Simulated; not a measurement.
TiO2 (Anatase):

```xyz
6
Lattice="-1.8921 1.8921 4.7573 1.8921 -1.8921 4.7573 1.8921 1.8921 -4.7573" Properties=species:S:1:pos:R:3 pbc="T T T"
Ti    0.0000    1.8921    2.3786
Ti    0.0000    0.0000    0.0000
O     0.0000    0.0000    7.5346
O     0.0000    1.8921    0.3987
O     0.0000    1.8921    4.3586
O     0.0000    0.0000    1.9800
```

Base run:

| Property | Result |
| --- | --- |
| Program | unnamed code |
| Functional | PBE |
| Potentials or basis | built-in PAW |
| Cutoff | 420 eV (not typed: the program's choice for these potentials) |
| k mesh | 10 × 10 × 10 |
| Occupations | fermi-dirac, width 0.05 eV |
| Spin | no spin polarisation |

Its results: band gap on the k mesh 2.14 eV, indirect (least direct gap 2.46 eV); pressure 5.2 GPa; largest force 0.102 eV/Å.

Problem. The run is repeated on the same cell with these changes: functional from PBE to LDA. What comes out?

Solution. Band gap on the k mesh 2.03 eV, indirect (least direct gap 2.37 eV); pressure -6.7 GPa; largest force 0.122 eV/Å.

LDA binds more tightly than PBE, so the same cell stands under less pressure.

Caveats: the PAW data sets come from PBE, with cores solved anew for the run's functional, which leaves a small shift of forces and pressure (some runs).

Wall times with 6 atoms in the input: PBE band structure, 12 s; LDA band structure, 18 s. They ran on 2 threads of Arm Neoverse V2. Launch command: `dft run input.yaml --threads 2 --pin off --max-ram 5632MiB --backend cpu --events-out ev --progress --plain --runs-dir out`. The times give a sense of scale, and aren't a controlled comparison. The hosts were shared with other jobs. The program was a development build.
